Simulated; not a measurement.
Program: an electronic-structure code.

Input:

```yaml
crystal:
  lattice:
    - [0.0, 3.822, 3.822]
    - [3.822, 0.0, 3.822]
    - [3.822, 3.822, 0.0]
  atoms:
    - { symbol: Mg, position: [0.0, 0.0, 0.0] }
    - { symbol: O, position: [0.25, 0.25, 0.25] }
    - { symbol: Mg, position: [0.0, 0.0, 0.5] }
    - { symbol: O, position: [0.25, 0.25, 0.75], spin: 0.27 }
    - { symbol: Mg, position: [0.0, 0.5, 0.0] }
    - { symbol: O, position: [0.25, 0.75, 0.25] }
    - { symbol: Mg, position: [0.0, 0.5, 0.5] }
    - { symbol: O, position: [0.25, 0.75, 0.75] }
    - { symbol: Mg, position: [0.5, 0.0, 0.0] }
    - { symbol: O, position: [0.75, 0.25, 0.25], spin: 0.27 }
    - { symbol: Mg, position: [0.5, 0.0, 0.5] }
    - { symbol: O, position: [0.75, 0.25, 0.75], spin: 0.27 }
    - { symbol: Mg, position: [0.5, 0.5, 0.0] }
    - { symbol: O, position: [0.75, 0.75, 0.25] }
    - { symbol: Mg, position: [0.5, 0.5, 0.5] }
    - { symbol: O, position: [0.75, 0.75, 0.75], spin: 0.27 }
    - { symbol: "N", position: [0.8753571, 0.3765374, 0.8706791], spin: 1.33 }
magnetization:
  spin_polarized: true
basis:
  ecutwfc: 420.0
kpoints:
  mp_grid: { grid: [2, 2, 2] }
hamiltonian:
  xc: pbe
  pseudopotentials: { kind: paw, paw: { folder: soft_1 } }
scf:
  occupations: { method: fermi_dirac, width: 0.02 }
  lower_state_search: "off"
  max_iter: 3
neb:
  images: 3
  f_tol: 0.05
  max_iterations: 8
  order_check: false
  final_atoms:
    - { symbol: Mg, position: [0.0, 0.0, 0.0] }
    - { symbol: O, position: [0.25, 0.25, 0.25] }
    - { symbol: Mg, position: [0.0, 0.0, 0.5] }
    - { symbol: O, position: [0.25, 0.25, 0.75] }
    - { symbol: Mg, position: [0.0, 0.5, 0.0] }
    - { symbol: O, position: [0.25, 0.75, 0.25] }
    - { symbol: Mg, position: [0.0, 0.5, 0.5] }
    - { symbol: O, position: [0.25, 0.75, 0.75] }
    - { symbol: Mg, position: [0.5, 0.0, 0.0] }
    - { symbol: O, position: [0.75, 0.25, 0.25] }
    - { symbol: Mg, position: [0.5, 0.0, 0.5] }
    - { symbol: O, position: [0.75, 0.25, 0.75] }
    - { symbol: Mg, position: [0.5, 0.5, 0.0] }
    - { symbol: O, position: [0.75, 0.75, 0.25] }
    - { symbol: Mg, position: [0.5, 0.5, 0.5] }
    - { symbol: O, position: [0.75, 0.75, 0.75] }
    - { symbol: "N", position: [1.1246316746, 0.6288294792, 0.63581036] }
```

Launched with:

```bash
$ dft run input.yaml --threads 2 --pin off --max-ram 5120MiB --backend cpu --events-out ev --progress --plain --runs-dir out
```

Question: What does the program answer?

Answer: The calculation stopped without meeting its thresholds.

```
[...]
Error: did not converge after 3 iterations: dr2 = 4.22e-1 (threshold 1.00e-7), under the density mixer `msr1`, which `scf.mixing.algorithm: auto` chose by the deck's other keys (type `scf.mixing.algorithm: msr1` to keep it); raise `scf.max_iter`, which need not help a stalled SCF, or adjust the mixing (`scf.mixing`) or, under a smearing, its width (`scf.occupations.width`, in either direction: another width is another result); this run sums exchange and correlation on more points than the dense …
```

Cost: the run behind this (17 atoms in its input, 3 SCF iterations) lasted 3.9 s of wall time on 2 threads of AMD EPYC 7R13 (Zen 3), with a peak memory of 0.49 GiB. The host was shared, so the time is rough. The program was a development build.
